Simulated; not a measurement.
# C₈H₁₆: single points with varied inputs

Aim: run C₈H₁₆ under a spread of inputs, and see what each costs and gives.

Program: an electronic-structure code, Gaussian basis. Level of theory: the settings change from run to run. These are calculated values, not measurements.

**1. The relaxed structure**

The geometry comes from an earlier relaxation with PBE0-D4 in a triple-zeta def2 set; it is a stationary point, not always the lowest conformer.

SMILES `C=C(C)C(CC)CC`, 24 atoms, charge 0, spin multiplicity 1.

Atoms are counted from 1 here; the program's logs count them from 0.

Bond lengths: C1–C2 1.329 Å, C1–H9 1.085 Å, C1–H10 1.085 Å, C2–C3 1.497 Å, C2–C4 1.509 Å, C3–H11 1.094 Å, C3–H12 1.094 Å, C3–H13 1.090 Å, C4–C5 1.531 Å, C4–C7 1.531 Å, C4–H14 1.098 Å, C5–C6 1.518 Å, C5–H15 1.095 Å, C5–H16 1.096 Å, C6–H17 1.092 Å, C6–H18 1.094 Å, C6–H19 1.092 Å, C7–C8 1.518 Å and more. Angles: C2–C1–H9 121.3°, C2–C1–H10 121.6°, H9–C1–H10 117.1°, C1–C2–C3 121.3°, C1–C2–C4 121.2°, C3–C2–C4 117.5°, C2–C3–H11 111.4°, C2–C3–H12 111.4°, C2–C3–H13 111.1°, H11–C3–H12 106.6°, H11–C3–H13 108.1°, H12–C3–H13 108.1°, C2–C4–C5 112.2°, C2–C4–C7 112.2°, C2–C4–H14 106.8°, C5–C4–C7 110.3°, C5–C4–H14 107.5°, C7–C4–H14 107.5° and more.

**2. SVWN5/def2-mTZVP**

This run has charge -1, multiplicity 2, restricted open-shell orbitals.

in.yaml

```yaml
crystal:
  periodic: [false, false, false]
  atoms:
    - {symbol: C, position_ang: [0.597831, -1.088271, 1.796155]}
    - {symbol: C, position_ang: [-0.168488, -0.491042, 0.888807]}
    - {symbol: C, position_ang: [-1.655883, -0.430196, 1.046207]}
    - {symbol: C, position_ang: [0.429716, 0.150867, -0.338327]}
    - {symbol: C, position_ang: [0.163966, 1.657883, -0.390786]}
    - {symbol: C, position_ang: [0.683348, 2.418018, 0.815794]}
    - {symbol: C, position_ang: [-0.046630, -0.517081, -1.631258]}
    - {symbol: C, position_ang: [0.258944, -2.001725, -1.707148]}
    - {symbol: H, position_ang: [1.675776, -1.132124, 1.682599]}
    - {symbol: H, position_ang: [0.175107, -1.552418, 2.681093]}
    - {symbol: H, position_ang: [-2.011176, 0.604328, 1.080985]}
    - {symbol: H, position_ang: [-2.166315, -0.907710, 0.204160]}
    - {symbol: H, position_ang: [-1.974681, -0.928646, 1.962132]}
    - {symbol: H, position_ang: [1.516449, 0.008541, -0.273662]}
    - {symbol: H, position_ang: [0.630029, 2.049737, -1.301332]}
    - {symbol: H, position_ang: [-0.911545, 1.832651, -0.508555]}
    - {symbol: H, position_ang: [0.504140, 3.490804, 0.714314]}
    - {symbol: H, position_ang: [1.759907, 2.269018, 0.938492]}
    - {symbol: H, position_ang: [0.204559, 2.081645, 1.738316]}
    - {symbol: H, position_ang: [-1.123170, -0.350072, -1.750619]}
    - {symbol: H, position_ang: [0.429008, 0.000193, -2.471548]}
    - {symbol: H, position_ang: [-0.065764, -2.424019, -2.660824]}
    - {symbol: H, position_ang: [-0.237675, -2.554703, -0.906589]}
    - {symbol: H, position_ang: [1.332548, -2.185675, -1.608423]}
basis:
  gaussian: {orbitals: def2-mTZVP}
total_charge: -1
magnetization: {spin_polarized: false, initial_magnetization: 1}
hamiltonian: {xc: {name: SVWN5}}
output: {forces: true}
```

Launch:

```sh
dft run in.yaml --threads 4 --pin off --events-out ev --progress --plain --max-ram 66560MiB --backend cpu
```

The program printed, shortened:

```text
Functional definition: SVWN5
  name "SVWN5"
  cite "Dirac, Proc. Camb. Phil. Soc. 26, 376 (1930) doi:10.1017/S0305004100016108"
  cite "Slater, Phys. Rev. 81, 385 (1951) doi:10.1103/PhysRev.81.385"
  cite "Vosko, Wilk & Nusair, Can. J. Phys. 58, 1200 (1980) doi:10.1139/p80-159"
[...]
2176 factors; their error is unknown
[...]
mean field -8476.65041679 eV, -311.5111571369 hartree, gradient 1.4e-5 eV, S^2 0.750000; 19 other end points of the search recorded, 0 dependent functions left out
[...]
reference -8476.65046931 eV, -311.5111590671 hartree; 33, 32 occupied and 167, 168 virtual orbitals, 2176 factors
Total energy: -8476.65046931 eV, -311.5111590671 hartree
Atom 0 at     0.597831    -1.088271     1.796155 Å, force     0.702491    -0.410715     0.942013 eV/Å
Atom 1 at    -0.168488    -0.491042     0.888807 Å, force    -1.155628     0.109973    -1.630521 eV/Å
Atom 2 at    -1.655883    -0.430196     1.046207 Å, force     1.072837    -0.305030    -0.312402 eV/Å
Atom 3 at     0.429716     0.150867    -0.338327 Å, force    -0.817544    -0.087756     0.306397 eV/Å
Atom 4 at     0.163966     1.657883    -0.390786 Å, force     0.403654    -0.275244     0.359415 eV/Å
Atom 5 at     0.683348     2.418018     0.815794 Å, force    -0.254482    -0.444255    -0.521456 eV/Å
Atom 6 at    -0.046630    -0.517081    -1.631258 Å, force     0.231439    -0.427657     0.849547 eV/Å
Atom 7 at     0.258944    -2.001725    -1.707148 Å, force    -0.162393     0.597904     0.133943 eV/Å
Atom 8 at     1.675776    -1.132124     1.682599 Å, force     0.502165     0.068034     0.013593 eV/Å
Atom 9 at     0.175107    -1.552418     2.681093 Å, force    -0.139470    -0.253438     0.315231 eV/Å
Atom 10 at    -2.011176     0.604328     1.080985 Å, force    -0.454012     0.998086     0.061005 eV/Å
Atom 11 at    -2.166315    -0.907710     0.204160 Å, force    -0.182595    -0.027801    -0.163345 eV/Å
Atom 12 at    -1.974681    -0.928646     1.962132 Å, force    -0.120005    -0.195274     0.486055 eV/Å
Atom 13 at     1.516449     0.008541    -0.273662 Å, force     0.414408    -0.017170    -0.008768 eV/Å
Atom 14 at     0.630029     2.049737    -1.301332 Å, force     0.168676     0.146006    -0.368887 eV/Å
Atom 15 at    -0.911545     1.832651    -0.508555 Å, force    -0.474332     0.105948    -0.017132 eV/Å
Atom 16 at     0.504140     3.490804     0.714314 Å, force    -0.132984     0.528282    -0.031308 eV/Å
Atom 17 at     1.759907     2.269018     0.938492 Å, force     0.429236    -0.095207     0.034028 eV/Å
Atom 18 at     0.204559     2.081645     1.738316 Å, force    -0.209689    -0.153460     0.357106 eV/Å
Atom 19 at    -1.123170    -0.350072    -1.750619 Å, force    -0.359878     0.090094    -0.039008 eV/Å
Atom 20 at     0.429008     0.000193    -2.471548 Å, force     0.410065     0.302747    -0.640801 eV/Å
Atom 21 at    -0.065764    -2.424019    -2.660824 Å, force    -0.127588    -0.158627    -0.482246 eV/Å
Atom 22 at    -0.237675    -2.554703    -0.906589 Å, force    -0.208090    -0.094628     0.364305 eV/Å
Atom 23 at     1.332548    -2.185675    -1.608423 Å, force     0.463720    -0.000810    -0.006763 eV/Å
Dipole moment:    -0.044780    -0.132065    -0.183726 e Å
```

Wall time 14 s (4 threads of AMD EPYC 7R13, shared host).

Largest force 2.002 eV/Å.

**3. wB97/aug-pcseg-2**

This run has coordinates scaled by 1.05, a point charge of 0.50 e beside it.

in.yaml

```yaml
crystal:
  periodic: [false, false, false]
  atoms:
    - {symbol: C, position_ang: [0.627723, -1.142685, 1.885962]}
    - {symbol: C, position_ang: [-0.176912, -0.515594, 0.933247]}
    - {symbol: C, position_ang: [-1.738677, -0.451706, 1.098517]}
    - {symbol: C, position_ang: [0.451202, 0.158410, -0.355244]}
    - {symbol: C, position_ang: [0.172164, 1.740777, -0.410325]}
    - {symbol: C, position_ang: [0.717515, 2.538919, 0.856584]}
    - {symbol: C, position_ang: [-0.048962, -0.542935, -1.712821]}
    - {symbol: C, position_ang: [0.271891, -2.101811, -1.792506]}
    - {symbol: H, position_ang: [1.759565, -1.188730, 1.766729]}
    - {symbol: H, position_ang: [0.183863, -1.630039, 2.815148]}
    - {symbol: H, position_ang: [-2.111734, 0.634544, 1.135034]}
    - {symbol: H, position_ang: [-2.274631, -0.953096, 0.214368]}
    - {symbol: H, position_ang: [-2.073416, -0.975078, 2.060238]}
    - {symbol: H, position_ang: [1.592271, 0.008968, -0.287345]}
    - {symbol: H, position_ang: [0.661531, 2.152224, -1.366399]}
    - {symbol: H, position_ang: [-0.957122, 1.924284, -0.533983]}
    - {symbol: H, position_ang: [0.529347, 3.665344, 0.750029]}
    - {symbol: H, position_ang: [1.847902, 2.382469, 0.985416]}
    - {symbol: H, position_ang: [0.214787, 2.185727, 1.825231]}
    - {symbol: H, position_ang: [-1.179328, -0.367576, -1.838150]}
    - {symbol: H, position_ang: [0.450458, 0.000203, -2.595125]}
    - {symbol: H, position_ang: [-0.069052, -2.545220, -2.793865]}
    - {symbol: H, position_ang: [-0.249559, -2.682438, -0.951918]}
    - {symbol: H, position_ang: [1.399175, -2.294958, -1.688844]}
basis:
  gaussian: {orbitals: aug-pcseg-2, point_charges: [{charge: 0.50, position_ang: [5.574, -0.985, 0.799]}]}
hamiltonian: {xc: {name: wB97}}
output: {forces: true}
```

Launch:

```sh
dft run in.yaml --threads 4 --pin off --events-out ev --progress --plain --max-ram 66560MiB --backend cuda --devices 0, --max-vram 37GiB
```

The program printed:

```text
Functional definition: wB97
  name "wB97"
  cite "Chai & Head-Gordon, J. Chem. Phys. 128, 084106 (2008) doi:10.1063/1.2834918"
  cite "Becke, J. Chem. Phys. 107, 8554 (1997) doi:10.1063/1.475007"
  parameter omega = 0.4/bohr
  parameter cx1 = 1.13116
  parameter cx2 = -2.74915
  parameter cx3 = 12.0900
  parameter cx4 = -5.71642
  parameter css1 = -2.55352
  parameter css2 = 11.8926
  parameter css3 = -26.9452
  parameter css4 = 17.0927
  parameter cos1 = 3.99051
  parameter cos2 = -17.0066
  parameter cos3 = 1.07292
  parameter cos4 = 8.88211
  # The coefficients of nought are those of the uniform gas.
  exchange = spin_sum(e_x_unif_sr(omega)*poly(b97_u_x, 1, cx1, cx2, cx3, cx4)) + exact_x_lr(omega)
  correlation = spin_sum(e_c_pw_same_spin*poly(b97_u_same, 1, css1, css2, css3, css4))
      + integral(e_c_pw_opposite_spin*poly(b97_u_opposite, 1, cos1, cos2, cos3, cos4))
2608 factors; their error is unknown
1584 factors; integrals over basis functions are off by at most 1.6e-5 eV
mean field evaluation 1: about -8549.8357 eV, gradient 5.4e1 eV
mean field evaluation 2: about -8554.3217 eV, gradient 3.6e1 eV
mean field evaluation 4: about -8557.6002 eV, gradient 3.2e0 eV
mean field evaluation 8: about -8557.5002 eV, gradient 7.8e-1 eV
mean field evaluation 16: about -8557.5009 eV, gradient 1.1e-4 eV
mean field -8557.50089524 eV, -314.4823574176 hartree, gradient 4.7e-5 eV, S^2 0.000000; 0 other end points of the search recorded, 0 dependent functions left out
the calculation of the forces begins
reference -8557.50086927 eV, -314.4823564633 hartree; 32, 32 occupied and 704, 704 virtual orbitals, 2608 factors
Total energy: -8557.50086927 eV, -314.4823564633 hartree
Atom 0 at     0.627723    -1.142685     1.885962 Å, force    -1.136911     0.819121    -1.227253 eV/Å
Atom 1 at    -0.176912    -0.515594     0.933247 Å, force     0.963826    -0.711624     1.070574 eV/Å
Atom 2 at    -1.738677    -0.451706     1.098517 Å, force    -0.040472     0.017054    -0.021143 eV/Å
Atom 3 at     0.451202     0.158410    -0.355244 Å, force     0.049672    -0.041312     0.063610 eV/Å
Atom 4 at     0.172164     1.740777    -0.410325 Å, force    -0.072009    -0.034596    -0.137708 eV/Å
Atom 5 at     0.717515     2.538919     0.856584 Å, force     0.008004    -0.058477     0.056838 eV/Å
Atom 6 at    -0.048962    -0.542935    -1.712821 Å, force    -0.055372     0.146176    -0.035512 eV/Å
Atom 7 at     0.271891    -2.101811    -1.792506 Å, force     0.011974    -0.020019     0.078007 eV/Å
Atom 8 at     1.759565    -1.188730     1.766729 Å, force    -1.665620     0.102046     0.114443 eV/Å
Atom 9 at     0.183863    -1.630039     2.815148 Å, force     0.628587     0.743674    -1.410009 eV/Å
Atom 10 at    -2.111734     0.634544     1.135034 Å, force     0.625280    -1.537170    -0.048245 eV/Å
Atom 11 at    -2.274631    -0.953096     0.214368 Å, force     0.854682     0.691359     1.244391 eV/Å
Atom 12 at    -2.073416    -0.975078     2.060238 Å, force     0.545882     0.747988    -1.385168 eV/Å
Atom 13 at     1.592271     0.008968    -0.287345 Å, force    -1.560653     0.197789    -0.080777 eV/Å
Atom 14 at     0.661531     2.152224    -1.366399 Å, force    -0.659370    -0.605351     1.390126 eV/Å
Atom 15 at    -0.957122     1.924284    -0.533983 Å, force     1.609886    -0.294210     0.237900 eV/Å
Atom 16 at     0.529347     3.665344     0.750029 Å, force     0.256990    -1.661864     0.099194 eV/Å
Atom 17 at     1.847902     2.382469     0.985416 Å, force    -1.595764     0.196356    -0.230661 eV/Å
Atom 18 at     0.214787     2.185727     1.825231 Å, force     0.682364     0.461629    -1.422257 eV/Å
Atom 19 at    -1.179328    -0.367576    -1.838150 Å, force     1.610778    -0.286364     0.238244 eV/Å
Atom 20 at     0.450458     0.000203    -2.595125 Å, force    -0.673042    -0.793915     1.284712 eV/Å
Atom 21 at    -0.069052    -2.545220    -2.793865 Å, force     0.486913     0.707236     1.448989 eV/Å
Atom 22 at    -0.249559    -2.682438    -0.951918 Å, force     0.719117     0.888452    -1.180523 eV/Å
Atom 23 at     1.399175    -2.294958    -1.688844 Å, force    -1.583521     0.325978    -0.149763 eV/Å
Dipole moment:    -0.260332     0.085564    -0.105336 e Å
```

Wall time 14 s (1 × H100 (card shared with other runs) with 4 threads of AMD EPYC 7R13, shared host); peak host memory 1.6 GiB.

Largest force 1.863 eV/Å, dipole 1.41 D.

**4. rPW86-PBE/aug-cc-pVTZ**

This run has density fitting with cc-pVTZ-jkfit, the search for lower states set to light.

in.yaml

```yaml
crystal:
  periodic: [false, false, false]
  atoms:
    - {symbol: C, position_ang: [0.597831, -1.088271, 1.796155]}
    - {symbol: C, position_ang: [-0.168488, -0.491042, 0.888807]}
    - {symbol: C, position_ang: [-1.655883, -0.430196, 1.046207]}
    - {symbol: C, position_ang: [0.429716, 0.150867, -0.338327]}
    - {symbol: C, position_ang: [0.163966, 1.657883, -0.390786]}
    - {symbol: C, position_ang: [0.683348, 2.418018, 0.815794]}
    - {symbol: C, position_ang: [-0.046630, -0.517081, -1.631258]}
    - {symbol: C, position_ang: [0.258944, -2.001725, -1.707148]}
    - {symbol: H, position_ang: [1.675776, -1.132124, 1.682599]}
    - {symbol: H, position_ang: [0.175107, -1.552418, 2.681093]}
    - {symbol: H, position_ang: [-2.011176, 0.604328, 1.080985]}
    - {symbol: H, position_ang: [-2.166315, -0.907710, 0.204160]}
    - {symbol: H, position_ang: [-1.974681, -0.928646, 1.962132]}
    - {symbol: H, position_ang: [1.516449, 0.008541, -0.273662]}
    - {symbol: H, position_ang: [0.630029, 2.049737, -1.301332]}
    - {symbol: H, position_ang: [-0.911545, 1.832651, -0.508555]}
    - {symbol: H, position_ang: [0.504140, 3.490804, 0.714314]}
    - {symbol: H, position_ang: [1.759907, 2.269018, 0.938492]}
    - {symbol: H, position_ang: [0.204559, 2.081645, 1.738316]}
    - {symbol: H, position_ang: [-1.123170, -0.350072, -1.750619]}
    - {symbol: H, position_ang: [0.429008, 0.000193, -2.471548]}
    - {symbol: H, position_ang: [-0.065764, -2.424019, -2.660824]}
    - {symbol: H, position_ang: [-0.237675, -2.554703, -0.906589]}
    - {symbol: H, position_ang: [1.332548, -2.185675, -1.608423]}
basis:
  gaussian: {orbitals: aug-cc-pVTZ, fitting: {mean_field: cc-pVTZ-jkfit}}
hamiltonian: {xc: {name: rPW86-PBE}}
scf: {lower_state_search: light}
```

The command is unchanged.

The program printed:

```text
Functional definition: rPW86-PBE
  name "rPW86-PBE"
  cite "Murray, Lee & Langreth, J. Chem. Theory Comput. 5, 2754 (2009) doi:10.1021/ct900365q"
  cite "Perdew, Burke & Ernzerhof, Phys. Rev. Lett. 77, 3865 (1996) doi:10.1103/PhysRevLett.77.3865"
  parent pbe
  exchange = rpw86_x
  correlation = pbe_c
1112 factors; integrals over basis functions are off by at most 7.0e-1 eV
mean field evaluation 1: about -8542.8488 eV, gradient 1.2e2 eV
mean field evaluation 2: about -8312.1760 eV, gradient 3.0e2 eV
mean field evaluation 4: about -8576.8397 eV, gradient 3.9e1 eV
mean field evaluation 8: about -8580.3991 eV, gradient 3.5e-1 eV
mean field evaluation 16: about -8580.3948 eV, gradient 4.4e-4 eV
mean field -8580.39478535 eV, -315.3236923610 hartree, gradient 4.4e-5 eV, S^2 0.000000; 0 other end points of the search recorded, 0 dependent functions left out
reference -8580.39499726 eV, -315.3237001488 hartree; 32, 32 occupied and 704, 704 virtual orbitals, 1112 factors
Total energy: -8580.39499726 eV, -315.3237001488 hartree
```

Wall time 8.5 s (1 × H100 (card shared with other runs) with 4 threads of AMD EPYC 7R13, shared host).

**5. r2SCAN50/x2c-TZVPPall**

Options: multiplicity 3, atoms shaken by 0.03 Å, a grid of angular degree 23.

in.yaml

```yaml
crystal:
  periodic: [false, false, false]
  atoms:
    - {symbol: C, position_ang: [0.523557, -1.093442, 1.793194]}
    - {symbol: C, position_ang: [-0.135611, -0.420591, 0.869667]}
    - {symbol: C, position_ang: [-1.669665, -0.440465, 1.067313]}
    - {symbol: C, position_ang: [0.433788, 0.181330, -0.330877]}
    - {symbol: C, position_ang: [0.177270, 1.663293, -0.402720]}
    - {symbol: C, position_ang: [0.669500, 2.442364, 0.793574]}
    - {symbol: C, position_ang: [-0.015342, -0.545363, -1.621750]}
    - {symbol: C, position_ang: [0.210507, -1.980998, -1.713245]}
    - {symbol: H, position_ang: [1.694452, -1.175985, 1.648890]}
    - {symbol: H, position_ang: [0.137469, -1.599848, 2.664079]}
    - {symbol: H, position_ang: [-2.024063, 0.593831, 1.069797]}
    - {symbol: H, position_ang: [-2.142247, -0.839344, 0.217728]}
    - {symbol: H, position_ang: [-2.007062, -0.968028, 1.952941]}
    - {symbol: H, position_ang: [1.534043, 0.008184, -0.314894]}
    - {symbol: H, position_ang: [0.660544, 2.076561, -1.298837]}
    - {symbol: H, position_ang: [-0.958104, 1.830793, -0.517966]}
    - {symbol: H, position_ang: [0.537504, 3.474931, 0.719699]}
    - {symbol: H, position_ang: [1.750366, 2.240884, 0.925098]}
    - {symbol: H, position_ang: [0.208054, 2.044157, 1.764779]}
    - {symbol: H, position_ang: [-1.115302, -0.343057, -1.772871]}
    - {symbol: H, position_ang: [0.450467, 0.010538, -2.498659]}
    - {symbol: H, position_ang: [-0.030245, -2.462387, -2.630210]}
    - {symbol: H, position_ang: [-0.198285, -2.569714, -0.930977]}
    - {symbol: H, position_ang: [1.316398, -2.171407, -1.592955]}
basis:
  gaussian: {orbitals: x2c-TZVPPall, final_grid: {core_spheres: 8, valence_spheres: 7, degree: 23}}
magnetization: {spin_polarized: true, initial_magnetization: 2}
hamiltonian: {xc: {name: r2SCAN50}}
output: {forces: true}
```

The command is unchanged.

The program printed, shortened:

```text
Functional definition: r2SCAN50
  name "r2SCAN50"
  cite "Bursch, Neugebauer, Ehlert & Grimme, J. Chem. Phys. 156, 134105 (2022) doi:10.1063/5.0086040"
  cite "Furness, Kaplan, Ning, Perdew & Sun, J. Phys. Chem. Lett. 11, 8208 (2020) doi:10.1021/acs.jpclett.0c02405"
  cite "Furness, Kaplan, Ning, Perdew & Sun, J. Phys. Chem. Lett. 11, 9248 (2020) doi:10.1021/acs.jpclett.0c03077"
  parent r2scan
[...]
2712 factors; their error is unknown
[...]
mean field -8552.20512038 eV, -314.2877412811 hartree, gradient 6.4e-5 eV, S^2 2.014877; 0 other end points of the search recorded, 0 dependent functions left out
[...]
reference -8552.20512862 eV, -314.2877415841 hartree; 33, 31 occupied and 439, 441 virtual orbitals, 2712 factors
Total energy: -8552.20512862 eV, -314.2877415841 hartree
Relativity: scalar
[...]
Atom 14 at     0.660544     2.076561    -1.298837 Å, force    -0.372121    -0.213301     0.228158 eV/Å
Atom 15 at    -0.958104     1.830793    -0.517966 Å, force     1.861758    -0.233568     0.027690 eV/Å
Atom 16 at     0.537504     3.474931     0.719699 Å, force    -0.367708     1.366702    -0.116111 eV/Å
Atom 17 at     1.750366     2.240884     0.925098 Å, force    -0.600117     0.290776    -0.122378 eV/Å
Atom 18 at     0.208054     2.044157     1.764779 Å, force     0.490596     0.796557    -1.549447 eV/Å
Atom 19 at    -1.115302    -0.343057    -1.772871 Å, force     1.079356    -0.100981     0.288155 eV/Å
Atom 20 at     0.450467     0.010538    -2.498659 Å, force    -0.433519    -0.884314     1.133867 eV/Å
Atom 21 at    -0.030245    -2.462387    -2.630210 Å, force    -0.470851     0.115622    -0.708712 eV/Å
Atom 22 at    -0.198285    -2.569714    -0.930977 Å, force    -0.735462    -0.162300     0.709126 eV/Å
Atom 23 at     1.316398    -2.171407    -1.592955 Å, force    -1.035884     0.142231    -0.197773 eV/Å
Dipole moment:    -0.049553     0.024419    -0.077239 e Å
```

Wall time 14 s (1 × H100 (card shared with other runs) with 4 threads of AMD EPYC 7R13, shared host); peak host memory 1.2 GiB.

Largest force 12.488 eV/Å, dipole 0.46 D, ⟨S²⟩ 2.015.

(Part 1 of 2 ends here.)
